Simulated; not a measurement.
# Ionising americium step by step, Am to Am⁸⁺

Aim: the successive ionisation energies of americium, each ion in the ground configuration that NIST lists, set against the tabulated values. Each value is a difference of total energies (Δ-SCF).

The numbers are computed with a radial shooting solver on a logarithmic mesh, Libxc functionals (scalar-relativistic Kohn-Sham, PBE, spin-polarised, spherical densities, point nucleus; open shells are filled with parallel spins first), except any that are marked as measured or tabulated.

**Experimental background.**

From NIST Atomic Spectra Database: ionisation energy of Am 5.97381 eV.

How close the calculation comes is told below.

## Step 1: The system

* element: americium (Z = 95)
* charges: 0 to 8
* first configuration: [Rn] 5f7 7s2
* last configuration: [Hg] 5f3 6p4

The outer shells:

Am
```
[Rn] core
5f [↑ ][↑ ][↑ ][↑ ][↑ ][↑ ][↑ ]
7s [↑↓]
```

Am⁸⁺
```
[Hg] core
5f [↑ ][↑ ][↑ ][  ][  ][  ][  ]
6p [↑↓][↑ ][↑ ]
```

In the logs a row gives level, spin channel, occupation and eigenvalue; Etot, Ekin, Encl (electron-nucleus), Eh (Hartree) and Exc are energies, all in hartree; err is the last residual, it the number of iterations.

## Step 2: Am, [Rn] 5f7 7s2

Input:

```text
Z 95
configuration [Rn] 5f7 7s2
relativity scalar-relativistic
functional pbe,pbe
spin polarised
nucleus point
c 137.035999084
```

Output:

```text
1s      1   1.0000       -4617.94029054
2s      1   1.0000        -874.08944162
2p      1   3.0000        -716.87626135
3s      1   1.0000        -222.92090267
3p      1   3.0000        -179.65552350
3d      1   5.0000        -144.17175194
4s      1   1.0000         -57.81736065
4p      1   3.0000         -43.71431513
4d      1   5.0000         -30.22994095
4f      1   7.0000         -16.17418636
5s      1   1.0000         -12.98810006
5p      1   3.0000          -8.57661960
5d      1   5.0000          -4.12105349
5f      1   7.0000          -0.13563441
6s      1   1.0000          -1.91276024
6p      1   3.0000          -0.87446917
7s      1   1.0000          -0.14870831
1s      2   1.0000       -4617.94033555
2s      2   1.0000        -874.08884421
2p      2   3.0000        -716.87565562
3s      2   1.0000        -222.89474261
3p      2   3.0000        -179.62799292
3d      2   5.0000        -144.15029527
4s      2   1.0000         -57.80046281
4p      2   3.0000         -43.70044556
4d      2   5.0000         -30.21459826
4f      2   7.0000         -16.14926785
5s      2   1.0000         -12.90438383
5p      2   3.0000          -8.46559783
5d      2   5.0000          -3.98409568
5f      2   0.0000          -0.00202701
6s      2   1.0000          -1.77385953
6p      2   3.0000          -0.77103261
7s      2   1.0000          -0.13171724
Etot -30390.659836343188
Ekin 36322.138699262636
Encl -77473.23937862323
Eh 11261.22664469546
Exc -500.785801678057
err 8.428797544055135e-09
it 15
```

The top filled level is 7s down, -3.584 eV.

Radial moments (bohr):

```
  level  occupation  energy (eV)    <r>  outermost maximum (interpolated)  90 % within  nodes
  6s up           1      -52.049  1.381                              1.26         1.96      5
6s down           1      -48.269  1.396                              1.27         1.99      5
  6p up           3      -23.796  1.733                              1.52         2.51      4
6p down           3      -20.981  1.776                              1.54         2.59      4
  7s up           1       -4.047  4.013                              3.38         5.93      6
  5f up           7       -3.691  1.336                             0.959         2.19      1
7s down           1       -3.584  4.225                              3.55         6.26      6
5f down           0       -0.055  1.540                             0.958         2.64      1
```

The radial density on a logarithmic grid:

```
r (bohr)  4πr²ρ (e/bohr)
0.000529           11.64
0.000862           22.03
 0.00139           39.61
 0.00227           67.36
 0.00367           102.3
 0.00597           132.6
 0.00966           136.4
  0.0157           121.3
  0.0254           148.2
  0.0414           188.5
  0.0669           150.5
   0.109           181.9
   0.176           121.0
   0.287           132.9
   0.464           55.50
   0.756           37.99
    1.22           16.04
    1.99           5.625
    3.21           1.148
    5.24          0.3268
    8.46         0.02293
```

## Step 3: Am⁺, [Rn] 5f7 7s1

Input:

```text
Z 95
configuration [Rn] 5f7 7s1 6d0 7p0
relativity scalar-relativistic
functional pbe,pbe
spin polarised
nucleus point
c 137.035999084
```

Output:

```text
1s      1   1.0000       -4618.17259908
2s      1   1.0000        -874.32116378
2p      1   3.0000        -717.10797960
3s      1   1.0000        -223.15223645
3p      1   3.0000        -179.88685399
3d      1   5.0000        -144.40308622
4s      1   1.0000         -58.04873398
4p      1   3.0000         -43.94569453
4d      1   5.0000         -30.46132445
4f      1   7.0000         -16.40554200
5s      1   1.0000         -13.21953974
5p      1   3.0000          -8.80817188
5d      1   5.0000          -4.35284688
5f      1   7.0000          -0.36788988
6s      1   1.0000          -2.14579269
6p      1   3.0000          -1.10808981
7s      1   1.0000          -0.34829977
6d      1   0.0000          -0.26732401
7p      1   0.0000          -0.19702238
1s      2   1.0000       -4618.17240821
2s      2   1.0000        -874.32042525
2p      2   3.0000        -717.10725564
3s      2   1.0000        -223.12585719
3p      2   3.0000        -179.85910323
3d      2   5.0000        -144.38143212
4s      2   1.0000         -58.03157729
4p      2   3.0000         -43.93155056
4d      2   5.0000         -30.44567579
4f      2   7.0000         -16.38028868
5s      2   1.0000         -13.13515957
5p      2   3.0000          -8.69628133
5d      2   5.0000          -4.21462445
5f      2   0.0000          -0.22793266
6s      2   1.0000          -2.00427911
6p      2   3.0000          -0.99796993
7s      2   0.0000          -0.29268411
6d      2   0.0000          -0.20314403
7p      2   0.0000          -0.14502192
Etot -30390.44572982166
Ekin 36321.89066209374
Encl -77451.07440503
Eh 11239.396800537332
Exc -500.65878742273503
err 1.7488657616902134e-08
it 15
```

Ionisation energy of Am: 5.826 eV. 7s up is the highest filled level (-9.478 eV).

## Step 4: Am²⁺, [Rn] 5f7

Input:

```text
Z 95
configuration [Rn] 5f7
relativity scalar-relativistic
functional pbe,pbe
spin polarised
nucleus point
c 137.035999084
```

Output:

```text
1s      1   1.0000       -4618.44372403
2s      1   1.0000        -874.59070976
2p      1   3.0000        -717.37758034
3s      1   1.0000        -223.42049384
3p      1   3.0000        -180.15511603
3d      1   5.0000        -144.67136338
4s      1   1.0000         -58.31711108
4p      1   3.0000         -44.21406713
4d      1   5.0000         -30.72966912
4f      1   7.0000         -16.67378902
5s      1   1.0000         -13.48822011
5p      1   3.0000          -9.07726549
5d      1   5.0000          -4.62254554
5f      1   7.0000          -0.63695033
6s      1   1.0000          -2.41826288
6p      1   3.0000          -1.37735577
1s      2   1.0000       -4618.44383134
2s      2   1.0000        -874.59013838
2p      2   3.0000        -717.37700562
3s      2   1.0000        -223.39399965
3p      2   3.0000        -180.12723310
3d      2   5.0000        -144.64963955
4s      2   1.0000         -58.30002994
4p      2   3.0000         -44.20006341
4d      2   5.0000         -30.71417932
4f      2   7.0000         -16.64858878
5s      2   1.0000         -13.40346091
5p      2   3.0000          -8.96479228
5d      2   5.0000          -4.48378861
5f      2   0.0000          -0.49814393
6s      2   1.0000          -2.27775067
6p      2   3.0000          -1.27122841
Etot -30389.995502241476
Ekin 36321.32702072374
Encl -77425.05883496169
Eh 11214.228344212514
Exc -500.4920322160351
err 1.2277999079996977e-08
it 15
```

E(Am²⁺) − E(Am⁺) = 12.251 eV. The top filled level is 5f up, -17.332 eV.

## Step 5: Am³⁺, [Rn] 5f6

Input:

```text
Z 95
configuration [Rn] 5f6
relativity scalar-relativistic
functional pbe,pbe
spin polarised
nucleus point
c 137.035999084
```

Output:

```text
1s      1   1.0000       -4618.99136654
2s      1   1.0000        -875.14722486
2p      1   3.0000        -717.93356518
3s      1   1.0000        -223.98532347
3p      1   3.0000        -180.71986531
3d      1   5.0000        -145.23603184
4s      1   1.0000         -58.88029499
4p      1   3.0000         -44.77695651
4d      1   5.0000         -31.29250006
4f      1   7.0000         -17.23731619
5s      1   1.0000         -14.04595853
5p      1   3.0000          -9.63034511
5d      1   5.0000          -5.16654473
5f      1   6.0000          -1.13576343
6s      1   1.0000          -2.90586403
6p      1   3.0000          -1.82684500
1s      2   1.0000       -4618.99146404
2s      2   1.0000        -875.14666567
2p      2   3.0000        -717.93300656
3s      2   1.0000        -223.96061056
3p      2   3.0000        -180.69385916
3d      2   5.0000        -145.21575946
4s      2   1.0000         -58.86438874
4p      2   3.0000         -44.76390176
4d      2   5.0000         -31.27804007
4f      2   7.0000         -17.21379593
5s      2   1.0000         -13.96679630
5p      2   3.0000          -9.52569860
5d      2   5.0000          -5.03837301
5f      2   0.0000          -1.00615120
6s      2   1.0000          -2.78045840
6p      2   3.0000          -1.73304666
Etot -30389.112658548467
Ekin 36320.70345156334
Encl -77373.30421432659
Eh 11163.338373337247
Exc -499.85026912246366
err 8.428905289983832e-09
it 15
```

Removing an electron from Am²⁺ costs 24.023 eV. The top filled level is 5f up, -30.906 eV.

## Step 6: Am⁴⁺, [Rn] 5f5

Input:

```text
Z 95
configuration [Rn] 5f5
relativity scalar-relativistic
functional pbe,pbe
spin polarised
nucleus point
c 137.035999084
```

Output:

```text
1s      1   1.0000       -4619.60829024
2s      1   1.0000        -875.77500250
2p      1   3.0000        -718.56068136
3s      1   1.0000        -224.62334307
3p      1   3.0000        -181.35773785
3d      1   5.0000        -145.87386815
4s      1   1.0000         -59.51488891
4p      1   3.0000         -45.41096691
4d      1   5.0000         -31.92631325
4f      1   7.0000         -17.87206647
5s      1   1.0000         -14.67012895
5p      1   3.0000         -10.24757093
5d      1   5.0000          -5.77102958
5f      1   5.0000          -1.68890885
6s      1   1.0000          -3.43689218
6p      1   3.0000          -2.31458323
1s      2   1.0000       -4619.60837718
2s      2   1.0000        -875.77447573
2p      2   3.0000        -718.56015858
3s      2   1.0000        -224.60107901
3p      2   3.0000        -181.33431118
3d      2   5.0000        -145.85559685
4s      2   1.0000         -59.50059352
4p      2   3.0000         -45.39921876
4d      2   5.0000         -31.91327799
4f      2   7.0000         -17.85086408
5s      2   1.0000         -14.59865862
5p      2   3.0000         -10.15349286
5d      2   5.0000          -5.65669622
5f      2   0.0000          -1.57284883
6s      2   1.0000          -3.32878711
6p      2   3.0000          -2.23431214
Etot -30387.702576830805
Ekin 36319.60826287762
Encl -77315.03178466097
Eh 11106.828224585173
Exc -499.1072796326288
err 1.2274762974244287e-08
it 15
```

Removing an electron from Am³⁺ costs 38.370 eV. The top filled level is 5f up, -45.958 eV.

## Step 7: Am⁵⁺, [Rn] 5f4

Input:

```text
Z 95
configuration [Rn] 5f4
relativity scalar-relativistic
functional pbe,pbe
spin polarised
nucleus point
c 137.035999084
```

Output:

```text
1s      1   1.0000       -4620.28398752
2s      1   1.0000        -876.46323267
2p      1   3.0000        -719.24813539
3s      1   1.0000        -225.32339951
3p      1   3.0000        -182.05757103
3d      1   5.0000        -146.57373574
4s      1   1.0000         -60.20947123
4p      1   3.0000         -46.10463626
4d      1   5.0000         -32.61961932
4f      1   7.0000         -18.56653816
5s      1   1.0000         -15.34861022
5p      1   3.0000         -10.91676958
5d      1   5.0000          -6.42407076
5f      1   4.0000          -2.28662080
6s      1   1.0000          -4.00222322
6p      1   3.0000          -2.83353557
1s      2   1.0000       -4620.28406187
2s      2   1.0000        -876.46276087
2p      2   3.0000        -719.24766982
3s      2   1.0000        -225.30424119
3p      2   3.0000        -182.03741487
3d      2   5.0000        -146.55800727
4s      2   1.0000         -60.19720829
4p      2   3.0000         -46.09454276
4d      2   5.0000         -32.60839694
4f      2   7.0000         -18.54828206
5s      2   1.0000         -15.28691670
5p      2   3.0000         -10.83592325
5d      2   5.0000          -6.32659208
5f      2   0.0000          -2.18758052
6s      2   1.0000          -3.91305048
6p      2   3.0000          -2.76772443
Etot -30385.71639882731
Ekin 36317.98273032221
Encl -77251.22844235609
Eh 11045.8135475565
Exc -498.28423434992914
err 1.3031538038535e-08
it 15
```

E(Am⁵⁺) − E(Am⁴⁺) = 54.047 eV. Highest occupied level: 5f up at -62.222 eV.

## Step 8: Am⁶⁺, [Rn] 5f3

Input:

```text
Z 95
configuration [Rn] 5f3 7s0 6d0
relativity scalar-relativistic
functional pbe,pbe
spin polarised
nucleus point
c 137.035999084
```

Output:

```text
1s      1   1.0000       -4621.01225263
2s      1   1.0000        -877.20554393
2p      1   3.0000        -719.98956501
3s      1   1.0000        -226.07889236
3p      1   3.0000        -182.81275569
3d      1   5.0000        -147.32904895
4s      1   1.0000         -60.95721092
4p      1   3.0000         -46.85109868
4d      1   5.0000         -33.36552941
4f      1   7.0000         -19.31383587
5s      1   1.0000         -16.07394307
5p      1   3.0000         -11.63042598
5d      1   5.0000          -7.11836633
5f      1   3.0000          -2.92295082
6s      1   1.0000          -4.59663104
6p      1   3.0000          -3.37971369
7s      1   0.0000          -1.92376123
6d      1   0.0000          -2.16880153
1s      2   1.0000       -4621.01231202
2s      2   1.0000        -877.20515144
2p      2   3.0000        -719.98917952
3s      2   1.0000        -226.06350150
3p      2   3.0000        -182.79656564
3d      2   5.0000        -147.31640946
4s      2   1.0000         -60.94739663
4p      2   3.0000         -46.84300608
4d      2   5.0000         -33.35651032
4f      2   7.0000         -19.29915994
5s      2   1.0000         -16.02416716
5p      2   3.0000         -11.56549342
5d      2   5.0000          -7.04068101
5f      2   0.0000          -2.84405570
6s      2   1.0000          -4.52778050
6p      2   3.0000          -3.32918486
7s      2   0.0000          -1.90663239
6d      2   0.0000          -2.14013741
Etot -30383.112800172148
Ekin 36315.77989920696
Encl -77182.47722957644
Eh 10980.979433947508
Exc -497.3949037501734
err 5.956407108623306e-09
it 15
```

E(Am⁶⁺) − E(Am⁵⁺) = 70.848 eV. 5f up is the highest filled level (-79.538 eV).

## Step 9: Am⁷⁺, [Hg] 5f3 6p5

Input:

```text
Z 95
configuration [Hg] 5f3 6p5
relativity scalar-relativistic
functional pbe,pbe
spin polarised
nucleus point
c 137.035999084
```

Output:

```text
1s      1   1.0000       -4621.65119821
2s      1   1.0000        -877.83517776
2p      1   3.0000        -720.61997148
3s      1   1.0000        -226.70230364
3p      1   3.0000        -183.43613427
3d      1   5.0000        -147.95255609
4s      1   1.0000         -61.57675069
4p      1   3.0000         -47.47004114
4d      1   5.0000         -33.98411968
4f      1   7.0000         -19.93229273
5s      1   1.0000         -16.68443232
5p      1   3.0000         -12.23805388
5d      1   5.0000          -7.72168858
5f      1   3.0000          -3.50681715
6s      1   1.0000          -5.16543307
6p      1   3.0000          -3.91800563
1s      2   1.0000       -4621.64911273
2s      2   1.0000        -877.83370037
2p      2   3.0000        -720.61790574
3s      2   1.0000        -226.68517413
3p      2   3.0000        -183.41805532
3d      2   5.0000        -147.93818108
4s      2   1.0000         -61.56457218
4p      2   3.0000         -47.45952820
4d      2   5.0000         -33.97244865
4f      2   7.0000         -19.91476574
5s      2   1.0000         -16.62826305
5p      2   3.0000         -12.16672284
5d      2   5.0000          -7.63507309
5f      2   0.0000          -3.40663190
6s      2   1.0000          -5.06184019
6p      2   2.0000          -3.82794049
Etot -30379.537537054086
Ekin 36312.123384673614
Encl -77121.84447056457
Eh 10926.970525002267
Exc -496.786976165399
err 1.2111125316298044e-08
it 14
```

Ionisation energy of Am⁶⁺: 97.288 eV. 5f up is the highest filled level (-95.425 eV).

## Step 10: Am⁸⁺, [Hg] 5f3 6p4

Input:

```text
Z 95
configuration [Hg] 5f3 6p4
relativity scalar-relativistic
functional pbe,pbe
spin polarised
nucleus point
c 137.035999084
```

Output:

```text
1s      1   1.0000       -4622.31485038
2s      1   1.0000        -878.48834216
2p      1   3.0000        -721.27399520
3s      1   1.0000        -227.34851160
3p      1   3.0000        -184.08229710
3d      1   5.0000        -148.59886630
4s      1   1.0000         -62.21840397
4p      1   3.0000         -48.11099324
4d      1   5.0000         -34.62465562
4f      1   7.0000         -20.57269363
5s      1   1.0000         -17.31543333
5p      1   3.0000         -12.86571653
5d      1   5.0000          -8.34430968
5f      1   3.0000          -4.10875938
6s      1   1.0000          -5.74947440
6p      1   3.0000          -4.47066848
1s      2   1.0000       -4622.31040987
2s      2   1.0000        -878.48569048
2p      2   3.0000        -721.27009849
3s      2   1.0000        -227.32951108
3p      2   3.0000        -184.06218403
3d      2   5.0000        -148.58262307
4s      2   1.0000         -62.20366100
4p      2   3.0000         -48.09784510
4d      2   5.0000         -34.61009759
4f      2   7.0000         -20.55207379
5s      2   1.0000         -17.25221739
5p      2   3.0000         -12.78706428
5d      2   5.0000          -8.24701106
5f      2   0.0000          -3.98377925
6s      2   1.0000          -5.60388309
6p      2   1.0000          -4.33287900
Etot -30375.46056730325
Ekin 36307.94961824034
Encl -77058.8653434689
Eh 10871.647503160606
Exc -496.1923452352895
err 9.45975015101414e-09
it 14
```

Removing an electron from Am⁷⁺ costs 110.94 eV. 5f up is the highest filled level (-111.81 eV).

## Step 11: Results

| species | configuration | Δ-SCF (eV) | −ε(HOMO) (eV) | NIST (eV) | error (%) |
| --- | --- | --- | --- | --- | --- |
| Am | [Rn] 5f7 7s2 | 5.826 | 3.584 | 5.974 (exp.) | -2.5 |
| Am⁺ | [Rn] 5f7 7s1 | 12.251 | 9.478 | 11.7 (semi-emp.) | +4.7 |
| Am²⁺ | [Rn] 5f7 | 24.023 | 17.332 | 21.7 (semi-emp.) | +10.7 |
| Am³⁺ | [Rn] 5f6 | 38.370 | 30.906 | 36.8 (semi-emp.) | +4.3 |
| Am⁴⁺ | [Rn] 5f5 | 54.047 | 45.958 | 50 (theory) | +8.1 |
| Am⁵⁺ | [Rn] 5f4 | 70.848 | 62.222 | 68 (theory) | +4.3 |
| Am⁶⁺ | [Rn] 5f3 | 97.288 | 79.538 | 95 (theory) | +2.4 |
| Am⁷⁺ | [Hg] 5f3 6p5 | 110.94 | 95.425 | 110 (theory) | +0.9 |

What this shows: Reference values: NIST Atomic Spectra Database (exp. measured, semi-emp. semi-empirical, theory a theoretical value adopted there). The steepest step, after dividing by the final charge, comes at Am²⁺ in [Rn] 5f7, where the value goes from 12.251 to 24.023 eV. There the highest level belongs to another shell. Against the measured or semi-empirical entries the Δ-SCF values err by +4.3 % on average (signed), at worst +10.7 % (Am²⁺). Minus the highest eigenvalue gives 62 to 88 % of the Δ-SCF value along the ladder. Open shells are spherical and high-spin; term and fine-structure splittings are not resolved. Spin-orbit splitting is averaged out at the scalar-relativistic level.

Timing: 9 timed runs behind this needed 0.52 to 5.9 s of wall time each (median 0.57 s), on one thread (processor not recorded).
